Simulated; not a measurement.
# WSe₂: a line through an energy map, part 2 of 3

One line of a two-coordinate grid on WSe2 (P-3m1, No. 164; 6 atoms in the cell): amplitude of mode 11 (246 cm⁻¹) is varied, at amplitude of mode 4 (14 cm⁻¹) = −0.6 Å.

DFT PBEsol, scalar-relativistic, plane waves, PAW. The steps go on from the part before.

## (8) Grid point (−0.6 Å, 0.00 Å)

input.yaml reads:

```yaml
crystal:
  lattice:
    - [3.2705808386, 0.0, 0.0]
    - [-1.6352904193, 2.8324060913, 0.0]
    - [0.0, 0.0, 23.9869951139]
  atoms:
    - { symbol: W, position: [0.4847494933, 0.3333333333, 0.1376221416] }
    - { symbol: W, position: [0.5152505067, 0.6666666667, 0.8623778584] }
    - { symbol: Se, position: [0.149879681, 0.6666666667, 0.2073407565] }
    - { symbol: Se, position: [0.8466623367, 0.3333333333, 0.9321940382] }
    - { symbol: Se, position: [0.1533376633, 0.6666666667, 0.0678059618] }
    - { symbol: Se, position: [0.850120319, 0.3333333333, 0.7926592435] }
basis:
  ecutwfc: 420
kpoints:
  mp_grid: { grid: [9, 9, 2] }
hamiltonian:
  xc: pbesol
  pseudopotentials: { kind: paw, paw: { folder: soft_1 } }
scf:
  occupations: { method: gaussian, width: 0.05 }
output:
  forces: true
  stress: true
  eigenvalues: true
```

On the command line:

```
> dft run input.yaml --threads 2 --pin off --max-ram 4096MiB --backend cpu --events-out ev --progress --plain --runs-dir out
```

Standard output, shortened:

```text
Warning: <dir> the record states the generating functional pbe (its physics header spells it `PBE`), which answers neither for hamiltonian.xc's functional nor for the pbesol family's — results may be inconsistent (PPs are generated against a specific XC)
[...]
Warning: RAYON_NUM_THREADS=2 ignored (pool sized by the plan → 2); use --threads N
[...]
Pseudopotentials: kind: paw
Pseudopotential: W, paw, valence charge 14, recommended cutoff 420 eV (normal), <dir>
Pseudopotential: Se, paw, valence charge 16, recommended cutoff 420 eV (normal), <dir>
Functional definition: PBEsol
[...]
--- Forces (eV/Å), atoms counted from 1 ---
  atom   1  W      0.03536765     0.01984599     0.01330635
  atom   2  W     -0.03536765    -0.01984599    -0.01330635
  atom   3  Se     0.03956470     0.00065487     0.00459931
  atom   4  Se     0.02095513    -0.05271540    -0.14159577
  atom   5  Se    -0.02095513     0.05271540     0.14159577
  atom   6  Se    -0.03956470    -0.00065487    -0.00459931
[...]
--- Stress (GPa, compression-positive) ---
        0.004678       0.011189       0.402971
        0.011189       0.117031       0.222816
        0.402971       0.222816       0.428335
  P = ⅓ Tr σ = 0.1833 GPa (1.833 kbar)
--- Band table (eV; the first three rows and the last of 82) ---
[...]
```

It took 51 s on 2 threads of Arm Neoverse N1, shared host; peak memory 0.94 GiB.

On the map this point reads 58 meV.

## (9) Point (−0.6 Å, 0.02 Å)

input.yaml reads:

```yaml
crystal:
  lattice:
    - [3.2705808386, 0.0, 0.0]
    - [-1.6352904193, 2.8324060913, 0.0]
    - [0.0, 0.0, 23.9869951139]
  atoms:
    - { symbol: W, position: [0.4899572386, 0.3333333333, 0.1376221416] }
    - { symbol: W, position: [0.5152557134, 0.6666666667, 0.8623778584] }
    - { symbol: Se, position: [0.1437645593, 0.6666666667, 0.2073407565] }
    - { symbol: Se, position: [0.8466615208, 0.3333333333, 0.9321940382] }
    - { symbol: Se, position: [0.1473234936, 0.6666666667, 0.0678059618] }
    - { symbol: Se, position: [0.8501149705, 0.3333333333, 0.7926592435] }
basis:
  ecutwfc: 420
kpoints:
  mp_grid: { grid: [9, 9, 2] }
hamiltonian:
  xc: pbesol
  pseudopotentials: { kind: paw, paw: { folder: soft_1 } }
scf:
  occupations: { method: gaussian, width: 0.05 }
output:
  forces: true
  stress: true
  eigenvalues: true
  write_density: true
  write_potential: true
  elf: true
  volumetric_format: npy
```

On the command line:

```
> dft run input.yaml --threads 2 --pin off --max-ram 4096MiB --backend cpu --events-out ev --progress --plain --runs-dir out
```

Standard output:

```text
Warning: <dir> the record states the generating functional pbe (its physics header spells it `PBE`), which answers neither for hamiltonian.xc's functional nor for the pbesol family's — results may be inconsistent (PPs are generated against a specific XC)
Warning: <dir> the record states the generating functional pbe (its physics header spells it `PBE`), which answers neither for hamiltonian.xc's functional nor for the pbesol family's — results may be inconsistent (PPs are generated against a specific XC)
Warning: RAYON_NUM_THREADS=2 ignored (pool sized by the plan → 2); use --threads N
[... 7 set-up lines as earlier in the session ...]
Crystal: 6 atoms, lattice volume = 222.206 Å³
Basis set: ecut = 420 eV, 4449 PW (Γ), exchange–correlation on 48×48×324 points (8 copies of the dense FFT grid, shifted against one another)
Bands: 56, of which v1, the nominal top of the filled ones, is band 46 counted from 1 (45 counted from 0)
[... 2 set-up lines as earlier in the session ...]
k-points: 82 of 162 (time reversal used)
[... 10 set-up lines as earlier in the session ...]
iter 1 solved again at ethr=2.54e-3 eV; its pass at ethr=3.10e-3 eV (dr2=2.34e0 eV) is discarded
SCF iter   1: F=—  HF=-42216.182024 eV  |F-HF|=—  |Δ(HF+E_count)|=         —  Δρ=2.52e-2  dr2=2.37e0  ethr=2.54e-3  ⟨swp⟩=1.0  Hψ=25081  notcnv=0
preconditioner: auto → Resta (q_TF=auto, 2.355 Å⁻¹)  ε∞=3.7  [insulator: Δε(μ)=1.413 eV  Ē_g=9.147 eV  σ=0.050 eV  W_gap=1.00  n_scr=58 (ndim 8)  ℏωp=14.9 eV  f_vac=0.452  D(μ)=0.00/eV (n_scr^D=0)  ε∞_Penn≈3.7  vacuum switching on, ρ_ref=6.1e-3 e/Å³]
SCF iter   2: F=—  HF=-42215.637802 eV  |F-HF|=—  |Δ(HF+E_count)|=   5.44e-1  Δρ=1.39e-2  dr2=4.81e-1  ethr=2.54e-3  ⟨swp⟩=2.7  Hψ=8187  notcnv=0  defer=48
SCF iter   3: F=—  HF=-42215.512832 eV  |F-HF|=—  |Δ(HF+E_count)|=   1.25e-1  Δρ=4.87e-3  dr2=1.85e-1  ethr=5.23e-4  ⟨swp⟩=3.0  Hψ=7883  notcnv=0  defer=100
SCF iter   4: F=—  HF=-42215.487659 eV  |F-HF|=—  |Δ(HF+E_count)|=   2.52e-2  Δρ=1.71e-3  dr2=1.02e-2  ethr=2.01e-4  ⟨swp⟩=2.4  Hψ=6400  notcnv=0  defer=208
SCF iter   5: F=—  HF=-42215.488306 eV  |F-HF|=—  |Δ(HF+E_count)|=   6.47e-4  Δρ=4.79e-4  dr2=1.27e-3  ethr=1.11e-5  ⟨swp⟩=2.7  Hψ=8420  notcnv=0  defer=214
SCF iter   6: F=—  HF=-42215.488800 eV  |F-HF|=—  |Δ(HF+E_count)|=   4.93e-4  Δρ=2.83e-4  dr2=1.14e-3  ethr=1.38e-6  ⟨swp⟩=2.5  Hψ=8079  notcnv=0  defer=214
SCF iter   7: F=—  HF=-42215.488828 eV  |F-HF|=—  |Δ(HF+E_count)|=   2.84e-5  Δρ=1.14e-4  dr2=1.37e-4  ethr=1.23e-6  ⟨swp⟩=2.0  Hψ=5071  notcnv=0  defer=214
SCF iter   8: F=—  HF=-42215.488842 eV  |F-HF|=—  |Δ(HF+E_count)|=   1.42e-5  Δρ=4.35e-5  dr2=9.70e-6  ethr=1.49e-7  ⟨swp⟩=2.0  Hψ=5166  notcnv=0  defer=214
SCF iter   9: F=—  HF=-42215.488864 eV  |F-HF|=—  |Δ(HF+E_count)|=   2.20e-5  Δρ=1.17e-5  dr2=9.33e-7  ethr=1.05e-8  ⟨swp⟩=2.0  Hψ=5868  notcnv=0  defer=214
SCF iter  10: F=—  HF=-42215.488865 eV  |F-HF|=—  |Δ(HF+E_count)|=   3.20e-7  Δρ=8.60e-6  dr2=6.20e-7  ethr=1.01e-9  ⟨swp⟩=2.2  Hψ=5624  notcnv=0  defer=214
SCF iter  11: F=-42215.488865 eV  HF=-42215.488865 eV  |F-HF|=1.84e-8  |Δ(HF+E_count)|=   7.09e-8  Δρ=2.21e-6  dr2=1.75e-8  ethr=1.09e-10  ⟨swp⟩=17.1  Hψ=36703  notcnv=0
SCF 1 converged in 11 iterations: F = -42215.488865 eV  dr2 = 1.75e-8
SCF converged after 11 iterations
Free energy (F): -42215.488865 eV
Harris-Foulkes:  -42215.488865 eV  (|F-HF|=1.84e-8)
Internal energy: -42215.488865 eV  (E = F + TS)
E sigma→0 (E₀):  -42215.488865 eV
Fermi energy:    5.095463 eV
--- Per-component energies (eV) ---
  E_band       = -2450.174675
  E_kinetic    = 1291.050249
  E_local      = -88104.313331  (includes V_loc(G=0)·N_el)
  E_nonlocal   = -1455.790611
  E_hartree    = 43864.921044
  E_xc         = -872.018486
  E_vxc        = -826.161169  (∫ρ·V_xc dr)
  E_paw        = -25247.279105  (= ΣΔE_a)
  E_vpaw       = -1084.782574  (= ΣTr[D̂ρ^β])
  E_aug_tail   = -0.001215  (compensation charges beyond the density's cutoff)
  E_ewald      = 28303.465067
  E_core_change = 4.477523  (= ΣΔE_core)
  E_smearing   = -0.000000  (= −TS)
  E_closure    = 0.000000  (closes the sum)
  Σ components = -42215.488865   (vs F -42215.488865, Δ=0.00e0)
--- Forces (eV/Å), atoms counted from 1 ---
  atom   1  W     -0.66326096     0.01336554     0.00433396
  atom   2  W     -0.03515148    -0.02006929    -0.01307274
  atom   3  Se     0.39138192     0.00725786     0.02453759
  atom   4  Se     0.02094540    -0.05305593    -0.14247967
  atom   5  Se     0.32559958     0.05312541     0.13122935
  atom   6  Se    -0.03951446    -0.00062355    -0.00456403
  max |Σ_I F_I| component: 1.55e-5 eV/Å
--- Stress (GPa, compression-positive) ---
        0.014462       0.209874       0.407438
        0.209874       0.130723       0.232368
        0.407438       0.232368       0.466649
  P = ⅓ Tr σ = 0.2039 GPa (2.039 kbar)
--- Band table (eV; the first three rows and the last of 82) ---
  k-point 0: bands = ["-69.5959", "-69.5932", "-43.2450", "-43.2444", "-43.2439", "-43.2423", "-43.2365", "-43.2364", "-43.2355", "-43.2345", "-43.2172", "-43.2168", "-43.2166", "-43.2134", "-43.2053", "-43.2033", "-43.2031", "-43.2028", "-43.2025", "-43.2000", "-43.1891", "-43.1873", "-33.8695", "-33.8679", "-33.7136", "-33.7118", "-33.7113", "-33.7043", "-10.6638", "-10.5533", "-9.4046", "-9.2238", "-2.3094", "-1.7920", "1.4625", "1.9353", "1.9680", "1.9692", "2.0081", "2.5969", "2.9887", "3.1269", "3.1322", "3.2830", "3.7016", "4.3816", "7.1747", "7.3375", "7.3576", "7.4472", "7.5264", "7.5329", "7.5615", "7.6303", "8.7740", "8.9986"]
  k-point 1: bands = ["-69.5959", "-69.5932", "-43.2450", "-43.2444", "-43.2439", "-43.2423", "-43.2365", "-43.2364", "-43.2355", "-43.2345", "-43.2172", "-43.2168", "-43.2166", "-43.2134", "-43.2053", "-43.2033", "-43.2031", "-43.2028", "-43.2025", "-43.2000", "-43.1891", "-43.1873", "-33.8695", "-33.8678", "-33.7136", "-33.7118", "-33.7113", "-33.7043", "-10.6638", "-10.5533", "-9.4046", "-9.2238", "-2.3094", "-1.7920", "1.4625", "1.9353", "1.9679", "1.9692", "2.0081", "2.5969", "2.9887", "3.1269", "3.1322", "3.2830", "3.7017", "4.3816", "7.1747", "7.3375", "7.3576", "7.4472", "7.5264", "7.5329", "7.5615", "7.6303", "8.8409", "8.8831"]
  k-point 2: bands = ["-69.5946", "-69.5919", "-43.2450", "-43.2438", "-43.2437", "-43.2419", "-43.2364", "-43.2359", "-43.2353", "-43.2341", "-43.2173", "-43.2169", "-43.2168", "-43.2135", "-43.2051", "-43.2033", "-43.2030", "-43.2029", "-43.2026", "-43.2002", "-43.1888", "-43.1870", "-33.8633", "-33.8617", "-33.7412", "-33.7398", "-33.7188", "-33.7150", "-10.4735", "-10.3629", "-9.3045", "-9.1313", "-2.0702", "-1.5513", "1.2264", "1.4132", "1.4307", "2.0127", "2.1516", "2.1609", "2.7928", "2.8215", "3.0528", "3.2834", "3.6959", "4.1932", "6.7872", "6.9207", "6.9795", "7.0726", "7.2668", "7.3477", "7.6688", "7.7133", "9.2029", "9.3945"]
  k-point 81: bands = ["-69.5856", "-69.5829", "-43.2441", "-43.2420", "-43.2410", "-43.2399", "-43.2361", "-43.2343", "-43.2324", "-43.2313", "-43.2187", "-43.2182", "-43.2174", "-43.2140", "-43.2045", "-43.2040", "-43.2038", "-43.2032", "-43.2012", "-43.2007", "-43.1869", "-43.1852", "-33.9305", "-33.9287", "-33.8211", "-33.8189", "-33.7799", "-33.7741", "-8.8126", "-8.7175", "-8.4629", "-8.3636", "-1.6157", "-1.5807", "-0.6740", "-0.5111", "-0.0695", "0.1598", "1.0612", "1.1828", "1.9613", "2.1930", "2.2440", "2.6984", "3.5800", "3.6921", "6.2625", "6.6169", "7.0051", "7.0876", "7.5952", "7.8486", "8.4725", "8.8236", "9.8545", "10.3923"]
```

It took 2.1 min on 2 threads of Arm Neoverse N1, shared host; peak memory 0.92 GiB.

Density in a lattice plane of the grid's cell (edges 3.27 and 23.99 Å, at 0.333 of the third edge), which holds W and Se.

Values in e/Å³, 12 rows by 6 columns:
```
 1.95  0.47  0.21  0.40  1.52 11.85
 0.53  0.38  0.33  0.36  0.50  0.63
 0.34  0.11  0.04  0.09  0.29  0.50
 0.00  0.00  0.00  0.00  0.00 -0.01
 0.00  0.00  0.00  0.00  0.00  0.00
 0.00  0.00  0.00  0.00  0.00  0.00
 0.00  0.00  0.00  0.00  0.00  0.00
 0.00  0.00  0.00  0.00  0.00  0.00
 0.14  0.09  0.04  0.03  0.05  0.10
 0.31  0.37  1.21  2.52  1.02  0.37
 0.52  0.41  0.29  0.27  0.31  0.46
 0.07  0.04  0.02  0.02  0.05  0.09
```
Columns run along the first of these edges and rows up along the second, over one cell in 6 and 12 even steps from the bottom left corner. Atoms in the plane (fractional): W at (0.49, 0.14), Se at (0.85, 0.93), Se at (0.85, 0.79).

ELF in the same plane.

Ten even steps from '0' (0.00) to '9' (0.90):
```
871686
751477
323233
572671
960499
300024
000000
000000
000000
000000
000000
000000
000000
000000
750016
773247
427572
642425
862137
100011
```
Columns run along the first of these edges and rows up along the second, over one cell in 6 and 20 even steps from the bottom left corner. Atoms in the plane (fractional): W at (0.49, 0.14), Se at (0.85, 0.93), Se at (0.85, 0.79).

Both are smooth fields of the valence electrons: close to the nuclei they are not physical.

Maxima of ELF outside the ion cores: 0.90 beside Se, off the lines to its neighbours, 1.0 Å from Se; 0.79 on the Se–W line, 0.9 Å from Se; 0.49 between the atoms, 1.9 Å from W.

Energy on the map's scale: 70 meV.

## (10) Changing settings: dispersion d3bjatm, ecutwfc left out

Edit input.yaml of step 9 so:

```diff
@@ -12,4 +12,2 @@
     - { symbol: Se, position: [0.8501149705, 0.3333333333, 0.7926592435] }
-basis:
-  ecutwfc: 420
 kpoints:
@@ -19,2 +17,3 @@
   pseudopotentials: { kind: paw, paw: { folder: soft_1 } }
+  dispersion: d3bjatm
 scf:
@@ -23,7 +22,3 @@
   forces: true
+  eigenvalues: true
   stress: true
-  eigenvalues: true
-  write_density: true
-  write_potential: true
-  elf: true
-  volumetric_format: npy
```

On the command line:

```
> dft run input.yaml --threads 2 --pin off --max-ram 4096MiB --backend cpu --events-out ev --progress --plain --runs-dir out
```

Standard output:

```text
Warning: <dir> the record states the generating functional pbe (its physics header spells it `PBE`), which answers neither for hamiltonian.xc's functional nor for the pbesol family's — results may be inconsistent (PPs are generated against a specific XC)
Warning: <dir> the record states the generating functional pbe (its physics header spells it `PBE`), which answers neither for hamiltonian.xc's functional nor for the pbesol family's — results may be inconsistent (PPs are generated against a specific XC)
Warning: RAYON_NUM_THREADS=2 ignored (pool sized by the plan → 2); use --threads N
[... 7 set-up lines as earlier in the session ...]
Crystal: 6 atoms, lattice volume = 222.206 Å³
Basis set: ecut = 420 eV, 4449 PW (Γ), exchange–correlation on 48×48×324 points (8 copies of the dense FFT grid, shifted against one another)
Bands: 56, of which v1, the nominal top of the filled ones, is band 46 counted from 1 (45 counted from 0)
[... 2 set-up lines as earlier in the session ...]
k-points: 82 of 162 (time reversal used)
[... 10 set-up lines as earlier in the session ...]
iter 1 solved again at ethr=2.54e-3 eV; its pass at ethr=3.10e-3 eV (dr2=2.34e0 eV) is discarded
SCF iter   1: F=—  HF=-42218.221552 eV  |F-HF|=—  |Δ(HF+E_count)|=         —  Δρ=2.52e-2  dr2=2.37e0  ethr=2.54e-3  ⟨swp⟩=1.0  Hψ=25081  notcnv=0
preconditioner: auto → Resta (q_TF=auto, 2.355 Å⁻¹)  ε∞=3.7  [insulator: Δε(μ)=1.413 eV  Ē_g=9.147 eV  σ=0.050 eV  W_gap=1.00  n_scr=58 (ndim 8)  ℏωp=14.9 eV  f_vac=0.452  D(μ)=0.00/eV (n_scr^D=0)  ε∞_Penn≈3.7  vacuum switching on, ρ_ref=6.1e-3 e/Å³]
SCF iter   2: F=—  HF=-42217.677330 eV  |F-HF|=—  |Δ(HF+E_count)|=   5.44e-1  Δρ=1.39e-2  dr2=4.81e-1  ethr=2.54e-3  ⟨swp⟩=2.7  Hψ=8187  notcnv=0  defer=48
SCF iter   3: F=—  HF=-42217.552360 eV  |F-HF|=—  |Δ(HF+E_count)|=   1.25e-1  Δρ=4.87e-3  dr2=1.85e-1  ethr=5.23e-4  ⟨swp⟩=3.0  Hψ=7883  notcnv=0  defer=100
SCF iter   4: F=—  HF=-42217.527187 eV  |F-HF|=—  |Δ(HF+E_count)|=   2.52e-2  Δρ=1.71e-3  dr2=1.02e-2  ethr=2.01e-4  ⟨swp⟩=2.4  Hψ=6400  notcnv=0  defer=208
SCF iter   5: F=—  HF=-42217.527834 eV  |F-HF|=—  |Δ(HF+E_count)|=   6.47e-4  Δρ=4.79e-4  dr2=1.27e-3  ethr=1.11e-5  ⟨swp⟩=2.7  Hψ=8420  notcnv=0  defer=214
SCF iter   6: F=—  HF=-42217.528328 eV  |F-HF|=—  |Δ(HF+E_count)|=   4.93e-4  Δρ=2.83e-4  dr2=1.14e-3  ethr=1.38e-6  ⟨swp⟩=2.6  Hψ=8121  notcnv=0  defer=134
automatic band count: iteration 6 solves 55 bands in place of 56: the levels show a gap, and the empty bands left out lie too high to hold charge; the band table lists the bands solved (type scf.n_extra_bands for more)
SCF iter   7: F=—  HF=-42217.528356 eV  |F-HF|=—  |Δ(HF+E_count)|=   2.85e-5  Δρ=1.14e-4  dr2=1.37e-4  ethr=1.23e-6  ⟨swp⟩=2.0  Hψ=5071  notcnv=0  defer=134
SCF iter   8: F=—  HF=-42217.528368 eV  |F-HF|=—  |Δ(HF+E_count)|=   1.23e-5  Δρ=4.35e-5  dr2=9.71e-6  ethr=1.49e-7  ⟨swp⟩=2.0  Hψ=5163  notcnv=0  defer=134
SCF iter   9: F=—  HF=-42217.528392 eV  |F-HF|=—  |Δ(HF+E_count)|=   2.38e-5  Δρ=1.18e-5  dr2=9.36e-7  ethr=1.06e-8  ⟨swp⟩=2.0  Hψ=5849  notcnv=0  defer=134
SCF iter  10: F=—  HF=-42217.528393 eV  |F-HF|=—  |Δ(HF+E_count)|=   3.19e-7  Δρ=8.59e-6  dr2=6.19e-7  ethr=1.02e-9  ⟨swp⟩=2.2  Hψ=5621  notcnv=0  defer=134
SCF iter  11: F=-42217.528393 eV  HF=-42217.528393 eV  |F-HF|=1.84e-8  |Δ(HF+E_count)|=   7.07e-8  Δρ=2.21e-6  dr2=1.75e-8  ethr=1.09e-10  ⟨swp⟩=11.4  Hψ=21207  notcnv=0
SCF 1 converged in 11 iterations: F = -42217.528393 eV  dr2 = 1.75e-8
SCF converged after 11 iterations
Free energy (F): -42217.528393 eV
Harris-Foulkes:  -42217.528393 eV  (|F-HF|=1.84e-8)
Internal energy: -42217.528393 eV  (E = F + TS)
E sigma→0 (E₀):  -42217.528393 eV
Fermi energy:    5.095463 eV
--- Per-component energies (eV) ---
  E_band       = -2450.174710
  E_kinetic    = 1291.050248
  E_local      = -88104.313397  (includes V_loc(G=0)·N_el)
  E_nonlocal   = -1455.790612
  E_hartree    = 43864.921111
  E_xc         = -872.018485
  E_vxc        = -826.161169  (∫ρ·V_xc dr)
  E_paw        = -25247.279104  (= ΣΔE_a)
  E_vpaw       = -1084.782589  (= ΣTr[D̂ρ^β])
  E_aug_tail   = -0.001215  (compensation charges beyond the density's cutoff)
  E_ewald      = 28303.465067
  E_disp       = -2.039528  (pairwise vdW)
  E_core_change = 4.477523  (= ΣΔE_core)
  E_smearing   = -0.000000  (= −TS)
  E_closure    = 0.000000  (closes the sum)
  Σ components = -42217.528393   (vs F -42217.528393, Δ=0.00e0)
--- Forces (eV/Å), atoms counted from 1 ---
  atom   1  W     -0.66352037     0.01335193    -0.06822286
  atom   2  W     -0.03521691    -0.02006638     0.05947439
  atom   3  Se     0.39157407     0.00726564    -0.05448790
  atom   4  Se     0.02137416    -0.05218702    -0.12009333
  atom   5  Se     0.32534737     0.05226032     0.10885266
  atom   6  Se    -0.03955827    -0.00062450     0.07446315
  max |Σ_I F_I| component: 1.39e-5 eV/Å
--- Stress (GPa, compression-positive) ---
       -1.406109       0.209163       0.407022
        0.209163      -1.291535       0.230323
        0.407022       0.230323      -0.510446
  P = ⅓ Tr σ = -1.0694 GPa (-10.694 kbar)
--- Band table (eV; the first three rows and the last of 82) ---
  k-point 0: bands = ["-69.5959", "-69.5932", "-43.2450", "-43.2444", "-43.2439", "-43.2423", "-43.2365", "-43.2364", "-43.2355", "-43.2345", "-43.2172", "-43.2168", "-43.2166", "-43.2134", "-43.2053", "-43.2033", "-43.2031", "-43.2028", "-43.2025", "-43.2000", "-43.1891", "-43.1873", "-33.8695", "-33.8679", "-33.7136", "-33.7118", "-33.7113", "-33.7043", "-10.6638", "-10.5533", "-9.4046", "-9.2238", "-2.3094", "-1.7920", "1.4625", "1.9353", "1.9679", "1.9692", "2.0081", "2.5969", "2.9887", "3.1269", "3.1322", "3.2830", "3.7016", "4.3816", "7.1747", "7.3375", "7.3576", "7.4472", "7.5264", "7.5329", "7.5615", "7.6303", "8.7740"]
  k-point 1: bands = ["-69.5959", "-69.5932", "-43.2450", "-43.2444", "-43.2439", "-43.2423", "-43.2365", "-43.2364", "-43.2355", "-43.2345", "-43.2172", "-43.2168", "-43.2166", "-43.2134", "-43.2053", "-43.2033", "-43.2031", "-43.2028", "-43.2025", "-43.2000", "-43.1891", "-43.1873", "-33.8695", "-33.8678", "-33.7136", "-33.7118", "-33.7113", "-33.7043", "-10.6638", "-10.5533", "-9.4046", "-9.2238", "-2.3094", "-1.7920", "1.4625", "1.9353", "1.9679", "1.9692", "2.0081", "2.5969", "2.9887", "3.1269", "3.1322", "3.2830", "3.7017", "4.3816", "7.1747", "7.3375", "7.3576", "7.4472", "7.5264", "7.5329", "7.5615", "7.6303", "8.8409"]
  k-point 2: bands = ["-69.5946", "-69.5919", "-43.2450", "-43.2438", "-43.2437", "-43.2419", "-43.2364", "-43.2359", "-43.2353", "-43.2341", "-43.2173", "-43.2169", "-43.2168", "-43.2135", "-43.2051", "-43.2033", "-43.2030", "-43.2029", "-43.2026", "-43.2002", "-43.1888", "-43.1870", "-33.8633", "-33.8617", "-33.7412", "-33.7398", "-33.7188", "-33.7150", "-10.4735", "-10.3629", "-9.3045", "-9.1313", "-2.0702", "-1.5513", "1.2264", "1.4132", "1.4307", "2.0127", "2.1516", "2.1609", "2.7928", "2.8215", "3.0528", "3.2834", "3.6959", "4.1932", "6.7872", "6.9207", "6.9795", "7.0726", "7.2668", "7.3477", "7.6688", "7.7132", "9.2029"]
  k-point 81: bands = ["-69.5856", "-69.5829", "-43.2441", "-43.2420", "-43.2410", "-43.2399", "-43.2361", "-43.2343", "-43.2324", "-43.2313", "-43.2187", "-43.2182", "-43.2174", "-43.2140", "-43.2045", "-43.2040", "-43.2038", "-43.2032", "-43.2012", "-43.2007", "-43.1869", "-43.1852", "-33.9305", "-33.9287", "-33.8211", "-33.8189", "-33.7799", "-33.7741", "-8.8126", "-8.7175", "-8.4629", "-8.3636", "-1.6157", "-1.5807", "-0.6740", "-0.5111", "-0.0695", "0.1598", "1.0612", "1.1828", "1.9613", "2.1930", "2.2440", "2.6984", "3.5800", "3.6921", "6.2625", "6.6169", "7.0051", "7.0876", "7.5952", "7.8486", "8.4725", "8.8236", "9.8545"]
```

Wall time 97 s (2 threads of Arm Neoverse N1, shared host); peak memory 0.92 GiB.

| run | ending | energy change | pressure (GPa) | gap (eV) | force (eV/Å) | cycles | time |
| --- | --- | --- | --- | --- | --- | --- | --- |
| step 9 | converged | 0 | 0.2 | 1.43 | 0.66 | 11 | 2.1 min |
| variant | converged | -339.9 meV/atom (offset of the dispersion model) | -1.1 | 1.43 | 0.67 | 11 | 97 s |

Changing the dispersion term moves the energy by -339.9 meV/atom, and the pressure goes from 0.2 to -1.1 GPa. The dispersion term adds attraction between atoms and pulls the pressure down.

(Continued in part 3 of 3.)
